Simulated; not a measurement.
# Co3Ge2: tests of the settings, part 2 of 2

The task, for Co3Ge2: see how the k-point mesh shifted by half a step moves the results.

DFT PBEsol, scalar-relativistic, plane waves, PAW. The steps go on from the part before.

### Step 5. K-point mesh shifted by half a step: 12×12×6

input.yaml

```yaml
crystal:
  lattice:
    - [3.9024008337, 0.0, 0.0]
    - [-1.9512004168, 3.3795782577, 0.0]
    - [0.0, 0.0, 4.84032033]
  atoms:
    - { symbol: Co, position: [0.6666666667, 0.3333333333, 0.24226979], spin: 0.92 }
    - { symbol: Co, position: [0.6666666667, 0.3333333333, 0.75773021], spin: 0.92 }
    - { symbol: Co, position: [0.0, 0.0, 0.5], spin: 0.47 }
    - { symbol: Ge, position: [0.0, 0.0, 0.0] }
    - { symbol: Ge, position: [0.3333333333, 0.6666666667, 0.5] }
basis:
  ecutwfc: 420
kpoints:
  mp_grid: { grid: [12, 12, 6], shift: [0.5, 0.5, 0.5] }
hamiltonian:
  xc: pbesol
scf:
  occupations: { method: gaussian, width: 0.1 }
output:
  forces: true
  stress: true
  eigenvalues: true
  populations: true
magnetization:
  spin_polarized: true
```

Command:

```sh
> dft run input.yaml --threads 1 --pin off --max-ram 2560MiB --backend cpu --events-out ev --progress --plain --runs-dir out
```

What it wrote:

```text
Warning: crystal.symmetry: narrowed to the stabiliser of the k-point mesh — unitary ops 12 → 4; excluded 8 operations that carry a point of the 12×12×6 mesh (shift [0.5, 0.5, 0.5]) off the mesh (the run samples exactly the mesh kpoints.mp_grid names, as under crystal.symmetry.detect: false, and its converged state has the mesh's symmetry, not the crystal's; ε∞, the Born charges and the force constants of a linear response (`dielectric:` by the response, `phonons.method: dfpt`) are averaged over those of the crystal's operations that the state keeps within a tolerance, where `mesh_tensors`, `unaveraged_element` or `gamma_mean_max_change_ev_ang2` stands beside them; a row that `dielectric.field_direction` solves alone is averaged likewise, with nothing beside; a Γ-centred mesh of equal divisions is mapped onto itself by every operation and keeps the whole group, as does a half-shifted one under kpoints.further_shifts: images)
Warning: RAYON_NUM_THREADS=1 ignored (pool sized by the plan → 1); use --threads N
Engine: dft, aarch64-unknown-linux-gnu
Pseudopotentials: kind: paw
Pseudopotential: Co, paw, valence charge 17, recommended cutoff 420 eV (normal), Co.paw
Pseudopotential: Ge, paw, valence charge 14, recommended cutoff 420 eV (normal), Ge.paw
Functional definition: PBEsol
  exchange = pbesol_x
  correlation = pbesol_c
Crystal: 5 atoms, lattice volume = 63.836 Å³
Basis set: ecut = 420 eV, 1265 PW (Γ), exchange–correlation on 54×54×72 points (8 copies of the dense FFT grid, shifted against one another)
Bands: 49, of which v1, the nominal top of the filled ones, is band 40 counted from 1 (39 counted from 0)
Symmetry: 4 space group operations
k-points: 126 of 864 (time reversal used)
Non-local potential: Co, projectors of the file, l = 0: 3, l = 1: 2, l = 2: 3, l = 3: 1
Non-local potential: Ge, projectors of the file, l = 0: 2, l = 1: 2, l = 2: 3, l = 3: 1
PAW form: soft (Blöchl's): semilocal exchange-correlation on the pseudo side does not see the compensation charge
PAW frozen core: Co, regenerated for the run's functional, and the local potential with it (the file was generated under x = pbe(κ = 0.804, μ = 0.2195149727645171), c = pbe(β = 0.06672455060314922))
PAW frozen core: Ge, regenerated for the run's functional, and the local potential with it (the file was generated under x = pbe(κ = 0.804, μ = 0.2195149727645171), c = pbe(β = 0.06672455060314922))
PAW one-centre angular grid: Co, 590 points (default); XC on 64 Gauss nodes
PAW one-centre angular grid: Ge, 590 points (default); XC on 64 Gauss nodes
Initial density: superposition of atomic densities (chi_scale 0.1, normalization cell)
Starting moments: Σ|m| = 2.31 μB on 3 of 5 sites
Initial wavefunctions: pseudopotential atomic-orbital guess
Functional: x = pbesol(κ = 0.804, μ = 0.12345679012345678), c = pbesol(β = 0.046)
iter 1 solved again at ethr=2.95e-3 eV; its pass at ethr=3.10e-3 eV (dr2=2.33e0 eV) is discarded
SCF iter   1: F=—  HF=-23783.313500 eV  |F-HF|=—  |Δ(HF+E_count)|=         —  Δρ=7.18e-2 (↑2.33e-2 ↓7.18e-2)  dr2=2.36e0  dr2_m=8.01e-1  M=2.902 μB ∫|m|=3.162 μB  β_m=0.30  ethr=2.95e-3  ⟨swp⟩=1.6  Hψ=53587  notcnv=0
Mixer restart at iter 1: flushing history
preconditioner: auto → Kerker (q_TF=auto, 2.827 Å⁻¹)  [metal: Δε(μ)=0.002 eV  Ē_g=14.753 eV  σ=0.100 eV  W_gap=0.01  n_scr=22 (ndim 8)  ℏωp=34.5 eV  f_vac=0.000  D(μ)=7.58/eV (n_scr^D=108)]
spin=Collinear: Kerker preconditioning applied to the charge; magnetization (m = ρ↑ − ρ↓) channel mixes plain (no charge-response kernel on spin).
SCF iter   2: F=—  HF=-23783.293595 eV  |F-HF|=—  |Δ(HF+E_count)|=   1.99e-2  Δρ=2.94e-2 (↑2.94e-2 ↓2.75e-2)  dr2=1.33e0  dr2_m=2.92e-1  M=2.745 μB ∫|m|=3.031 μB  β_m=0.39  ethr=2.95e-3  ⟨swp⟩=2.0  Hψ=16575  notcnv=0
SCF iter   3: F=—  HF=-23785.059125 eV  |F-HF|=—  |Δ(HF+E_count)|=    1.77e0  Δρ=1.87e-2 (↑1.87e-2 ↓1.79e-2)  dr2=1.41e0  dr2_m=2.12e-2  M=2.453 μB ∫|m|=2.765 μB  β_m=0.64  ethr=1.69e-3  ⟨swp⟩=2.0  Hψ=15764  notcnv=0  defer=756
SCF iter   4: F=—  HF=-23786.712781 eV  |F-HF|=—  |Δ(HF+E_count)|=    1.65e0  Δρ=2.56e-2 (↑1.39e-2 ↓2.56e-2)  dr2=1.37e0  dr2_m=3.24e-2  M=2.083 μB ∫|m|=2.413 μB  β_m=0.37  ethr=1.69e-3  ⟨swp⟩=2.3  Hψ=15989  notcnv=0  defer=790
SCF iter   5: F=—  HF=-23786.801149 eV  |F-HF|=—  |Δ(HF+E_count)|=   8.84e-2  Δρ=1.35e-2 (↑1.18e-2 ↓1.35e-2)  dr2=3.07e-1  dr2_m=1.51e-3  M=2.033 μB ∫|m|=2.340 μB  β_m=0.55  ethr=1.69e-3  ⟨swp⟩=2.1  Hψ=18172  notcnv=0  defer=800
SCF iter   6: F=—  HF=-23786.655263 eV  |F-HF|=—  |Δ(HF+E_count)|=   1.46e-1  Δρ=1.36e-2 (↑7.15e-3 ↓1.36e-2)  dr2=1.41e-1  dr2_m=7.89e-3  M=1.872 μB ∫|m|=2.180 μB  β_m=0.78  ethr=3.89e-4  ⟨swp⟩=2.2  Hψ=18567  notcnv=0  defer=797
SCF iter   7: F=—  HF=-23786.750281 eV  |F-HF|=—  |Δ(HF+E_count)|=   9.50e-2  Δρ=4.14e-3 (↑2.78e-3 ↓4.14e-3)  dr2=2.08e-2  dr2_m=3.87e-4  M=1.964 μB ∫|m|=2.282 μB  β_m=0.73  ethr=1.78e-4  ⟨swp⟩=2.0  Hψ=18810  notcnv=0  defer=785
SCF iter   8: F=—  HF=-23786.753494 eV  |F-HF|=—  |Δ(HF+E_count)|=   3.21e-3  Δρ=1.30e-3 (↑8.33e-4 ↓1.30e-3)  dr2=3.24e-3  dr2_m=1.02e-4  M=1.987 μB ∫|m|=2.310 μB  β_m=0.80  ethr=2.63e-5  ⟨swp⟩=2.0  Hψ=22511  notcnv=0  defer=785
SCF iter   9: F=—  HF=-23786.754482 eV  |F-HF|=—  |Δ(HF+E_count)|=   9.87e-4  Δρ=6.29e-4 (↑6.29e-4 ↓4.17e-4)  dr2=5.49e-4  dr2_m=5.48e-5  M=1.994 μB ∫|m|=2.320 μB  β_m=0.90  ethr=4.10e-6  ⟨swp⟩=2.0  Hψ=19141  notcnv=0  defer=785
SCF iter  10: F=—  HF=-23786.754423 eV  |F-HF|=—  |Δ(HF+E_count)|=   5.81e-5  Δρ=1.30e-4 (↑1.30e-4 ↓9.82e-5)  dr2=3.49e-5  dr2_m=1.13e-6  M=1.998 μB ∫|m|=2.325 μB  β_m=0.95  ethr=6.95e-7  ⟨swp⟩=2.4  Hψ=18692  notcnv=0  defer=785
SCF iter  11: F=—  HF=-23786.754424 eV  |F-HF|=—  |Δ(HF+E_count)|=   9.34e-7  Δρ=1.78e-4 (↑6.39e-5 ↓1.78e-4)  dr2=2.29e-5  dr2_m=4.73e-6  M=1.999 μB ∫|m|=2.326 μB  β_m=0.98  ethr=4.42e-8  ⟨swp⟩=2.0  Hψ=20121  notcnv=0  defer=785
SCF iter  12: F=—  HF=-23786.754431 eV  |F-HF|=—  |Δ(HF+E_count)|=   6.97e-6  Δρ=3.59e-5 (↑1.72e-5 ↓3.59e-5)  dr2=1.13e-6  dr2_m=8.88e-8  M=1.998 μB ∫|m|=2.325 μB  β_m=0.87  ethr=2.89e-8  ⟨swp⟩=2.1  Hψ=18583  notcnv=0  defer=785
SCF iter  13: F=—  HF=-23786.754431 eV  |F-HF|=—  |Δ(HF+E_count)|=   5.11e-7  Δρ=4.13e-5 (↑3.40e-5 ↓4.13e-5)  dr2=2.52e-6  dr2_m=1.63e-8  M=1.998 μB ∫|m|=2.324 μB  β_m=0.87  ethr=1.43e-9  ⟨swp⟩=2.0  Hψ=22448  notcnv=0  defer=785
SCF iter  14: F=—  HF=-23786.754431 eV  |F-HF|=—  |Δ(HF+E_count)|=   5.72e-8  Δρ=8.70e-6 (↑8.70e-6 ↓8.00e-6)  dr2=1.41e-7  dr2_m=2.21e-9  M=1.998 μB ∫|m|=2.325 μB  β_m=0.93  ethr=1.43e-9  ⟨swp⟩=2.0  Hψ=19300  notcnv=0  defer=785
SCF iter  15: F=—  HF=-23786.754431 eV  |F-HF|=—  |Δ(HF+E_count)|=   1.65e-8  Δρ=1.03e-5 (↑7.22e-6 ↓1.03e-5)  dr2=1.04e-7  dr2_m=2.43e-9  M=1.998 μB ∫|m|=2.325 μB  β_m=0.71  ethr=1.78e-10  ⟨swp⟩=2.0  Hψ=22209  notcnv=0  defer=785
SCF iter  16: F=—  HF=-23786.754431 eV  |F-HF|=—  |Δ(HF+E_count)|=   4.57e-9  Δρ=5.20e-6 (↑1.92e-6 ↓5.20e-6)  dr2=1.91e-8  dr2_m=1.83e-9  M=1.998 μB ∫|m|=2.325 μB  β_m=0.83  ethr=1.32e-10  ⟨swp⟩=2.0  Hψ=15144  notcnv=0  defer=785
SCF iter  17: F=—  HF=-23786.754431 eV  |F-HF|=—  |Δ(HF+E_count)|=   6.37e-9  Δρ=1.04e-5 (↑5.76e-6 ↓1.04e-5)  dr2=1.38e-7  dr2_m=3.68e-9  M=1.998 μB ∫|m|=2.325 μB  β_m=0.84  ethr=2.42e-11  ⟨swp⟩=2.9  Hψ=21946  notcnv=0  defer=785
SCF iter  18: F=-23786.754431 eV  HF=-23786.754431 eV  |F-HF|=1.86e-8  |Δ(HF+E_count)|=   4.27e-9  Δρ=3.90e-6 (↑1.96e-6 ↓3.90e-6)  dr2=1.96e-8  dr2_m=5.78e-10  M=1.998 μB ∫|m|=2.325 μB  ethr=2.42e-11  ⟨swp⟩=8.1  Hψ=45337  notcnv=0
SCF 1 converged in 18 iterations: F = -23786.754431 eV  dr2 = 1.96e-8
SCF converged after 18 iterations
Magnetization: 1.9978 μB (40.4989 up, 38.5011 down)
Absolute magnetization: 2.3249 μB (∫|ρ↑−ρ↓|, with the PAW one-centre terms)
Spin contamination: 0.0451 ħ² per cell (⟨S²⟩ above its minimum at these occupations)
Per-site moments (μB) at R_I (Å): [(0.8438857514946233, 0.9674472966525105), (0.8438857514946231, 0.9674472966525105), (0.436146528833412, 0.9293840208721437), (-0.02508829789668538, 0.9983160680625), (-0.021962334011958413, 0.9293840208721437)]
Free energy (F): -23786.754431 eV
Harris-Foulkes:  -23786.754431 eV  (|F-HF|=1.86e-8)
Internal energy: -23786.734769 eV  (E = F + TS)
E sigma→0 (E₀):  -23786.744600 eV
Entropy (-TS):   -0.019662 eV (-3.932 meV/atom)
Fermi energy:    15.944989 eV
--- Per-component energies (eV) ---
  E_band       = -946.209654
  E_kinetic    = 1593.117112
  E_local      = -13746.011361  (includes V_loc(G=0)·N_el)
  E_nonlocal   = 2219.584376
  E_hartree    = 5918.621387
  E_xc         = -625.440416
  E_vxc        = -746.160190  (∫ρ·V_xc dr)
  E_paw        = -8415.090067  (= ΣΔE_a)
  E_vpaw       = -2103.979659  (= ΣTr[D̂ρ^β])
  E_aug_tail   = 0.000771  (compensation charges beyond the density's cutoff)
  E_ewald      = -10733.917700
  E_core_change = 2.401130  (= ΣΔE_core)
  E_smearing   = -0.019662  (= −TS)
  E_closure    = -0.000000  (closes the sum)
  Σ components = -23786.754431   (vs F -23786.754431, Δ=0.00e0)
--- Forces (eV/Å), atoms counted from 1 ---
  atom   1  Co     0.00156047    -0.00090094     0.00693242
  atom   2  Co     0.00156047    -0.00090094    -0.00693242
  atom   3  Co    -0.00246712     0.00142439     0.00000000
  atom   4  Ge    -0.00198771     0.00114761     0.00000000
  atom   5  Ge     0.00133395    -0.00077016     0.00000000
  max |Σ_I F_I| component: 5.20e-8 eV/Å
--- Stress (GPa, compression-positive) ---
       -4.182628      -0.002792       0.000000
       -0.002792      -4.185852       0.000000
        0.000000       0.000000      -4.621965
  P = ⅓ Tr σ = -4.3301 GPa (-43.301 kbar)
--- Band table (eV; the first three rows and the last of 252) ---
  k-point 0 ↑: bands = ["-78.9757", "-78.9466", "-78.7972", "-42.7821", "-42.5488", "-42.3155", "-42.3142", "-42.2506", "-42.2467", "-42.2294", "-42.2278", "-42.2233", "-8.5497", "-8.5099", "-8.5098", "-8.4463", "-8.4456", "-8.3693", "-8.3524", "-8.3520", "-8.3488", "-8.3484", "3.6714", "7.9497", "10.6509", "11.4091", "11.4363", "12.5739", "12.9370", "12.9827", "13.1912", "13.2329", "13.9008", "13.9208", "14.9471", "14.9605", "15.3152", "15.4505", "15.4570", "16.7287", "17.9024", "18.0914", "19.2625", "19.9941", "20.3620", "20.6022", "22.3163", "22.6658", "22.7040"]
  k-point 1 ↑: bands = ["-78.9723", "-78.9501", "-78.7972", "-42.7544", "-42.5767", "-42.3127", "-42.3113", "-42.2574", "-42.2544", "-42.2264", "-42.2230", "-42.2227", "-8.5494", "-8.5093", "-8.5092", "-8.4472", "-8.4465", "-8.3661", "-8.3521", "-8.3517", "-8.3485", "-8.3482", "3.9966", "6.9270", "11.2385", "11.5342", "11.6413", "12.6979", "12.7434", "12.9041", "13.3467", "13.4129", "13.8075", "13.8096", "15.0158", "15.0347", "15.1026", "15.3384", "15.3493", "16.9018", "18.2578", "18.4948", "19.2333", "19.6814", "20.2977", "20.6540", "22.0069", "22.2734", "23.2900"]
  k-point 2 ↑: bands = ["-78.9672", "-78.9552", "-78.7971", "-42.7124", "-42.6190", "-42.3093", "-42.3079", "-42.2636", "-42.2609", "-42.2257", "-42.2210", "-42.2198", "-8.5490", "-8.5088", "-8.5086", "-8.4481", "-8.4475", "-8.3629", "-8.3514", "-8.3510", "-8.3486", "-8.3483", "4.5653", "5.8842", "11.5148", "11.6646", "12.0064", "12.4287", "12.5280", "13.3642", "13.5273", "13.5688", "13.6841", "13.6931", "14.6897", "15.0938", "15.0984", "15.2142", "15.2346", "17.0903", "18.5444", "18.9229", "19.2122", "19.7047", "20.0721", "21.2508", "21.8817", "22.2040", "22.7532"]
  k-point 125 ↓: bands = ["-78.2724", "-77.9722", "-77.9593", "-41.7861", "-41.7822", "-41.6952", "-41.6140", "-41.5149", "-41.3548", "-41.3516", "-41.3429", "-41.3397", "-8.5499", "-8.5199", "-8.5175", "-8.4629", "-8.4511", "-8.3670", "-8.3600", "-8.3590", "-8.3556", "-8.3541", "6.3857", "7.1441", "9.4545", "10.4538", "12.3197", "12.8723", "13.1613", "13.7019", "13.8922", "13.9394", "14.3213", "14.6106", "14.7438", "15.0397", "15.4334", "15.4765", "15.7971", "16.1165", "16.2013", "17.3368", "18.6832", "18.8508", "20.0506", "22.4647", "23.0573", "25.0838", "25.9252"]
--- Löwdin populations: 5 sites ---
  site symbol       q [e]    m [muB]
     0     Co     16.5451     0.8527
     1     Co     16.5451     0.8527
     2     Co     16.6289     0.4397
     3     Ge     14.3958    -0.0489
     4     Ge     14.3624    -0.0569
  spilling = 0.006617 (of n_electrons = 79.000000)
```

It took 3.4 min on 1 thread of Arm Neoverse V1, shared host; peak memory 0.79 GiB.

Read-out: -4757.3489 eV/atom at zero smearing, pressure -4.33 GPa, largest force 0.007 eV/Å and no gap on the mesh. Site moments in spheres: Co +0.84 (×2), Co +0.44 μB; cell moment 2.00 μB. The log warns that the mesh lowers the symmetry.

### Step 6. What the k-point mesh shifted by half a step changes

ΔE: energy per atom at zero smearing, less that of the base run (12×12×8 mesh through Γ, Gaussian smearing of 0.1 eV). Pressure is positive in compression.

```csv
shifted mesh,ΔE (meV/atom),pressure (GPa),largest change of a force component (eV/Å),cell moment (μB),irreducible points,SCF cycles,CPU time
6×6×4,-1.74,-4.39,0.020,1.97,24,17,39 s
6×6×6,-0.25,-4.36,0.008,1.97,36,16,55 s
12×12×6,-0.08,-4.33,0.002,2.00,126,18,3.4 min
```

CPU times come from a shared host, so they are rough.

### Step 7. Outcome

What follows sums up all 2 parts.

| quantity | value |
| --- | --- |
| largest energy shift, k-point mesh shifted by half a step | -1.74 meV/atom at 6×6×4 |

**Reading.** The densest shifted mesh lands 0.08 meV/atom from the base run. The shift lowers the symmetry that the mesh keeps.
